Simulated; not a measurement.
# Sr: a listed cell, distorted in several ways

Aim: see how energy, forces, stress and gap of Sr answer to further strains and shifts, swapped elements, distortions that keep the symmetry, other functionals. Nothing is relaxed unless a step says so.

The COD cell was measured well above room temperature, so it is larger than a cold one.

Method: DFT PBE, scalar-relativistic, plane waves, PAW.

1 further run of the same task is left out (set aside as unsound or not needed).

## 1. Starting point

It takes space group Im-3m (No. 229, cubic). Conventional cell: a = 4.850 Å, b = 4.850 Å, c = 4.850 Å, α = 90.00°, β = 90.00°, γ = 90.00°. Sr (site symmetry m-3m) has 8 Sr at 4.20 Å as nearest neighbours.

As a file:

```cif
data_structure
_symmetry_space_group_name_H-M 'P 1'
_symmetry_Int_Tables_number 1
_cell_length_a 4.2002
_cell_length_b 4.2002
_cell_length_c 4.2002
_cell_angle_alpha 109.471
_cell_angle_beta 109.471
_cell_angle_gamma 109.471
_cell_volume 57.04
loop_
_atom_site_label
_atom_site_type_symbol
_atom_site_fract_x
_atom_site_fract_y
_atom_site_fract_z
_atom_site_occupancy
Sr1 Sr 0.00000 0.00000 0.00000 1
```

The structure comes from the Crystallography Open Database.

## 2. A distortion that keeps the symmetry

What differs from the listed cell: strain xx, yy, zz, yz, xz, xy = +4.6, +4.6, +4.6, +0.0, +0.0, +0.0 %.

Contents of input.yaml:

```yaml
crystal:
  lattice:
    - [-2.5361135, 2.5361135, 2.5361135]
    - [2.5361135, -2.5361135, 2.5361135]
    - [2.5361135, 2.5361135, -2.5361135]
  atoms:
    - { symbol: Sr, position: [0.0, 0.0, 0.0] }
basis:
  ecutwfc: 420
kpoints:
  mp_grid: { grid: [12, 12, 12] }
hamiltonian:
  xc: pbe
scf:
  occupations: { method: gaussian, width: 0.1 }
output:
  forces: true
  stress: true
  eigenvalues: true
  populations: true
```

Started as:

```console
$ dft run input.yaml --threads 1 --pin off --max-ram 1331MiB --backend cpu --events-out ev --progress --plain --runs-dir out
```

The log of the run (excerpt; [...] marks lines left out):

```text
Warning: RAYON_NUM_THREADS=1 ignored (pool sized by the plan → 1); use --threads N
[...]
Pseudopotentials: kind: paw
Pseudopotential: Sr, paw, valence charge 10, recommended cutoff 420 eV (normal), Sr.paw
Functional definition: PBE
[...]
Crystal: 1 atoms, lattice volume = 65.248 Å³
Basis set: ecut = 420 eV, 1253 PW (Γ), exchange–correlation on 60×60×60 points (8 copies of the dense FFT grid, shifted against one another)
Bands: 9, of which v1, the nominal top of the filled ones, is band 5 counted from 1 (4 counted from 0)
Symmetry: 48 space group operations
Space group: Im-3m (ITA 229), of the structure as read, at distance tolerance 4.0e-5 Å
k-points: 72 of 1728
[...]
SCF iter   1: F=—  HF=-3544.151935 eV  |F-HF|=—  |Δ(HF+E_count)|=         —  Δρ=6.36e-4  dr2=1.09e-4  ethr=1.77e-3  ⟨swp⟩=7.0  Hψ=5723  notcnv=0
[...]
SCF iter   6: F=-3544.152669 eV  HF=-3544.152669 eV  |F-HF|=3.09e-11  |Δ(HF+E_count)|=   1.94e-8  Δρ=1.48e-6  dr2=6.83e-10  ethr=1.47e-10  ⟨swp⟩=3.5  Hψ=3178  notcnv=0
[...]
SCF converged after 6 iterations
Free energy (F): -3544.152669 eV
[...]
E sigma→0 (E₀):  -3544.147949 eV
Entropy (-TS):   -0.009441 eV (-9.441 meV/atom)
Fermi energy:    4.009857 eV
[...]
--- Forces (eV/Å), atoms counted from 1 ---
  atom   1  Sr     0.00000000    -0.00000000     0.00000000
[...]
--- Stress (GPa, compression-positive) ---
       -1.557119      -0.000000      -0.000000
       -0.000000      -1.557119       0.000000
        0.000000      -0.000000      -1.557119
  P = ⅓ Tr σ = -1.5571 GPa (-15.571 kbar)
--- Band table (eV; the first three rows and the last of 72) ---
  k-point 0: bands = ["-32.9636", "-14.8693", "-14.8693", "-14.8693", "0.6027", "6.1462", "6.1462", "6.1462", "7.2830"]
[...]
--- Löwdin populations: 1 site ---
  site symbol       q [e]
     0     Sr      9.5507
  spilling = 0.044926 (of n_electrons = 10.000000)
```

It took 2.4 s on 1 thread of an x86-64 CPU, shared host; peak memory 0.38 GiB.

Per atom:

| atom | Löwdin electrons |
| --- | --- |
| Sr1 | 9.55 |

The Löwdin counts miss 0.45 of the 10 electrons, which the atomic orbitals do not span, so they are no charges.

## 3. Substitution of an element: Sr → Mg, first probe

Against the listed cell: Mg takes all sites of Sr, and lengths are scaled by 0.834 as a first guess of the size; strain xx, yy, zz, yz, xz, xy = +0.1, +0.1, +0.1, +0.0, +0.0, +0.0 %.

Contents of input.yaml:

```yaml
crystal:
  lattice:
    - [-2.0240787792, 2.0240787792, 2.0240787792]
    - [2.0240787792, -2.0240787792, 2.0240787792]
    - [2.0240787792, 2.0240787792, -2.0240787792]
  atoms:
    - { symbol: Mg, position: [0.0, 0.0, 0.0] }
basis:
  ecutwfc: 420
kpoints:
  mp_grid: { grid: [6, 6, 6] }
hamiltonian:
  xc: pbe
scf:
  occupations: { method: gaussian, width: 0.1 }
output:
  forces: true
  stress: true
  eigenvalues: true
```

Started as:

```console
$ dft run input.yaml --threads 1 --pin off --max-ram 1331MiB --backend cpu --events-out ev --progress --plain --runs-dir out
```

The log of the run (excerpt; [...] marks lines left out):

```text
Warning: RAYON_NUM_THREADS=1 ignored (pool sized by the plan → 1); use --threads N
[...]
[... 1 set-up line as earlier in the session ...]
Pseudopotential: Mg, paw, valence charge 10, recommended cutoff 420 eV (normal), Mg.paw
[... 1 set-up line as earlier in the session ...]
[...]
Crystal: 1 atoms, lattice volume = 33.170 Å³
Basis set: ecut = 420 eV, 627 PW (Γ), exchange–correlation on 48×48×48 points (8 copies of the dense FFT grid, shifted against one another)
Bands: 9, of which v1, the nominal top of the filled ones, is band 5 counted from 1 (4 counted from 0)
[... 1 set-up line as earlier in the session ...]
Space group: Im-3m (ITA 229), of the structure as read, at distance tolerance 3.2e-5 Å
k-points: 16 of 216
[...]
SCF iter   1: F=—  HF=-1923.517691 eV  |F-HF|=—  |Δ(HF+E_count)|=         —  Δρ=6.92e-4  dr2=1.49e-4  ethr=1.77e-3  ⟨swp⟩=5.4  Hψ=998  notcnv=0
[...]
SCF iter   6: F=-1923.517703 eV  HF=-1923.517703 eV  |F-HF|=2.73e-12  |Δ(HF+E_count)|=  1.88e-10  Δρ=1.12e-7  dr2=1.77e-12  ethr=2.57e-12  ⟨swp⟩=1.4  Hψ=452  notcnv=0
[...]
SCF converged after 6 iterations
Free energy (F): -1923.517703 eV
[...]
E sigma→0 (E₀):  -1923.514724 eV
Entropy (-TS):   -0.005957 eV (-5.957 meV/atom)
Fermi energy:    3.108821 eV
[...]
--- Forces (eV/Å), atoms counted from 1 ---
  atom   1  Mg     0.00000000     0.00000000    -0.00000000
[...]
--- Stress (GPa, compression-positive) ---
       -5.873447      -0.000000       0.000000
        0.000000      -5.873447       0.000000
        0.000000      -0.000000      -5.873447
  P = ⅓ Tr σ = -5.8734 GPa (-58.734 kbar)
--- Band table (eV; the first three rows and the last of 16) ---
  k-point 0: bands = ["-73.4808", "-40.2329", "-40.2329", "-40.2329", "-2.4244", "13.8256", "13.8256", "13.8256", "13.9693"]
[...]
```

Wall time 0.43 s (1 thread of an x86-64 CPU, shared host); peak memory 0.32 GiB.

## 4. One element swapped: Sr → Mg

Changes to input.yaml since step 3:

```diff
@@ -10,3 +10,3 @@
 kpoints:
-  mp_grid: { grid: [6, 6, 6] }
+  mp_grid: { grid: [14, 14, 14] }
 hamiltonian:
```

Started as:

```console
$ dft run input.yaml --threads 1 --pin off --max-ram 1331MiB --backend cpu --events-out ev --progress --plain --runs-dir out
```

The log of the run (excerpt; [...] marks lines left out):

```text
Warning: RAYON_NUM_THREADS=1 ignored (pool sized by the plan → 1); use --threads N
[...]
[... 3 set-up lines as earlier in the session ...]
[...]
Crystal: 1 atoms, lattice volume = 33.170 Å³
Basis set: ecut = 420 eV, 627 PW (Γ), exchange–correlation on 48×48×48 points (8 copies of the dense FFT grid, shifted against one another)
Bands: 9, of which v1, the nominal top of the filled ones, is band 5 counted from 1 (4 counted from 0)
[... 2 set-up lines as earlier in the session ...]
k-points: 104 of 2744
[...]
SCF iter   1: F=—  HF=-1923.512504 eV  |F-HF|=—  |Δ(HF+E_count)|=         —  Δρ=6.94e-4  dr2=1.51e-4  ethr=1.77e-3  ⟨swp⟩=5.5  Hψ=6571  notcnv=0
[...]
SCF iter   6: F=-1923.512515 eV  HF=-1923.512515 eV  |F-HF|=1.23e-10  |Δ(HF+E_count)|=   6.42e-9  Δρ=6.57e-7  dr2=1.35e-10  ethr=8.78e-11  ⟨swp⟩=2.1  Hψ=3017  notcnv=0
[...]
SCF converged after 6 iterations
Free energy (F): -1923.512515 eV
[...]
E sigma→0 (E₀):  -1923.511162 eV
Entropy (-TS):   -0.002705 eV (-2.705 meV/atom)
Fermi energy:    3.073776 eV
[...]
--- Forces (eV/Å), atoms counted from 1 ---
  atom   1  Mg     0.00000000     0.00000000     0.00000000
[...]
--- Stress (GPa, compression-positive) ---
       -5.860344       0.000000      -0.000000
       -0.000000      -5.860344      -0.000000
        0.000000      -0.000000      -5.860344
  P = ⅓ Tr σ = -5.8603 GPa (-58.603 kbar)
--- Band table (eV; the first three rows and the last of 104) ---
  k-point 0: bands = ["-73.4802", "-40.2323", "-40.2323", "-40.2323", "-2.4244", "13.8257", "13.8257", "13.8257", "13.9694"]
[...]
```

It took 1.9 s on 1 thread of an x86-64 CPU, shared host; peak memory 0.34 GiB.

## 5. Another functional, on a distorted cell: PBEsol

Against the listed cell: strain xx, yy, zz, yz, xz, xy = +3.3, +3.3, +3.3, +0.0, +0.0, +0.0 %.

Contents of input.yaml:

```yaml
crystal:
  lattice:
    - [-2.5051705, 2.5051705, 2.5051705]
    - [2.5051705, -2.5051705, 2.5051705]
    - [2.5051705, 2.5051705, -2.5051705]
  atoms:
    - { symbol: Sr, position: [0.0, 0.0, 0.0] }
basis:
  ecutwfc: 420
kpoints:
  mp_grid: { grid: [12, 12, 12] }
hamiltonian:
  xc: pbesol
scf:
  occupations: { method: gaussian, width: 0.1 }
output:
  forces: true
  stress: true
  eigenvalues: true
```

Started as:

```console
$ dft run input.yaml --threads 1 --pin off --max-ram 1331MiB --backend cpu --events-out ev --progress --plain --runs-dir out
```

The log of the run (excerpt; [...] marks lines left out):

```text
Warning: RAYON_NUM_THREADS=1 ignored (pool sized by the plan → 1); use --threads N
[...]
[... 2 set-up lines as earlier in the session ...]
Functional definition: PBEsol
[...]
Crystal: 1 atoms, lattice volume = 62.889 Å³
Basis set: ecut = 420 eV, 1253 PW (Γ), exchange–correlation on 60×60×60 points (8 copies of the dense FFT grid, shifted against one another)
Bands: 9, of which v1, the nominal top of the filled ones, is band 5 counted from 1 (4 counted from 0)
[... 2 set-up lines as earlier in the session ...]
k-points: 72 of 1728
[...]
SCF iter   1: F=—  HF=-3492.133436 eV  |F-HF|=—  |Δ(HF+E_count)|=         —  Δρ=1.13e-3  dr2=2.62e-4  ethr=1.77e-3  ⟨swp⟩=6.9  Hψ=5696  notcnv=0
[...]
SCF iter   6: F=-3492.134072 eV  HF=-3492.134072 eV  |F-HF|=1.71e-9  |Δ(HF+E_count)|=  4.98e-10  Δρ=4.54e-6  dr2=5.29e-9  ethr=3.08e-10  ⟨swp⟩=4.0  Hψ=3170  notcnv=0
[...]
SCF converged after 6 iterations
Free energy (F): -3492.134072 eV
[...]
E sigma→0 (E₀):  -3492.129598 eV
Entropy (-TS):   -0.008949 eV (-8.949 meV/atom)
Fermi energy:    4.156727 eV
[...]
--- Forces (eV/Å), atoms counted from 1 ---
  atom   1  Sr     0.00000000    -0.00000000     0.00000000
[...]
--- Stress (GPa, compression-positive) ---
       -1.786006      -0.000000       0.000000
       -0.000000      -1.786006      -0.000000
        0.000000       0.000000      -1.786006
  P = ⅓ Tr σ = -1.7860 GPa (-17.860 kbar)
--- Band table (eV; the first three rows and the last of 72) ---
  k-point 0: bands = ["-32.6788", "-14.5930", "-14.5930", "-14.5930", "0.6772", "6.3228", "6.3228", "6.3228", "7.5102"]
[...]
```

Wall time 1.8 s (1 thread of an x86-64 CPU, shared host); peak memory 0.38 GiB.

## 6. A distortion that keeps the symmetry

Against the listed cell: strain xx, yy, zz, yz, xz, xy = +1.6, +1.6, +1.6, +0.0, +0.0, +0.0 %.

Contents of input.yaml:

```yaml
crystal:
  lattice:
    - [-2.46477, 2.46477, 2.46477]
    - [2.46477, -2.46477, 2.46477]
    - [2.46477, 2.46477, -2.46477]
  atoms:
    - { symbol: Sr, position: [0.0, 0.0, 0.0] }
basis:
  ecutwfc: 420
kpoints:
  mp_grid: { grid: [12, 12, 12] }
hamiltonian:
  xc: pbe
scf:
  occupations: { method: gaussian, width: 0.1 }
output:
  forces: true
  stress: true
  eigenvalues: true
```

Started as:

```console
$ dft run input.yaml --threads 1 --pin off --max-ram 1331MiB --backend cpu --events-out ev --progress --plain --runs-dir out
```

The log of the run (excerpt; [...] marks lines left out):

```text
Warning: RAYON_NUM_THREADS=1 ignored (pool sized by the plan → 1); use --threads N
[...]
[... 3 set-up lines as earlier in the session ...]
[...]
Crystal: 1 atoms, lattice volume = 59.895 Å³
Basis set: ecut = 420 eV, 1157 PW (Γ), exchange–correlation on 60×60×60 points (8 copies of the dense FFT grid, shifted against one another)
Bands: 9, of which v1, the nominal top of the filled ones, is band 5 counted from 1 (4 counted from 0)
[... 1 set-up line as earlier in the session ...]
Space group: Im-3m (ITA 229), of the structure as read, at distance tolerance 3.9e-5 Å
k-points: 72 of 1728
[...]
SCF iter   1: F=—  HF=-3544.195597 eV  |F-HF|=—  |Δ(HF+E_count)|=         —  Δρ=6.32e-4  dr2=9.96e-5  ethr=1.77e-3  ⟨swp⟩=7.0  Hψ=5686  notcnv=0
[...]
SCF iter   6: F=-3544.196212 eV  HF=-3544.196212 eV  |F-HF|=5.91e-11  |Δ(HF+E_count)|=  3.88e-10  Δρ=1.10e-6  dr2=7.46e-10  ethr=1.85e-10  ⟨swp⟩=3.7  Hψ=3203  notcnv=0
[...]
SCF converged after 6 iterations
Free energy (F): -3544.196212 eV
[...]
E sigma→0 (E₀):  -3544.192113 eV
Entropy (-TS):   -0.008198 eV (-8.198 meV/atom)
Fermi energy:    4.537644 eV
[...]
--- Forces (eV/Å), atoms counted from 1 ---
  atom   1  Sr     0.00000000    -0.00000000    -0.00000000
[...]
--- Stress (GPa, compression-positive) ---
       -1.013765      -0.000000      -0.000000
        0.000000      -1.013765      -0.000000
       -0.000000       0.000000      -1.013765
  P = ⅓ Tr σ = -1.0138 GPa (-10.138 kbar)
--- Band table (eV; the first three rows and the last of 72) ---
  k-point 0: bands = ["-32.2528", "-14.1523", "-14.1523", "-14.1523", "0.9962", "6.7827", "6.7827", "6.7827", "8.0085"]
[...]
```

It took 2.4 s on 1 thread of an x86-64 CPU, shared host; peak memory 0.37 GiB.

(Part 1 of 2 ends here.)
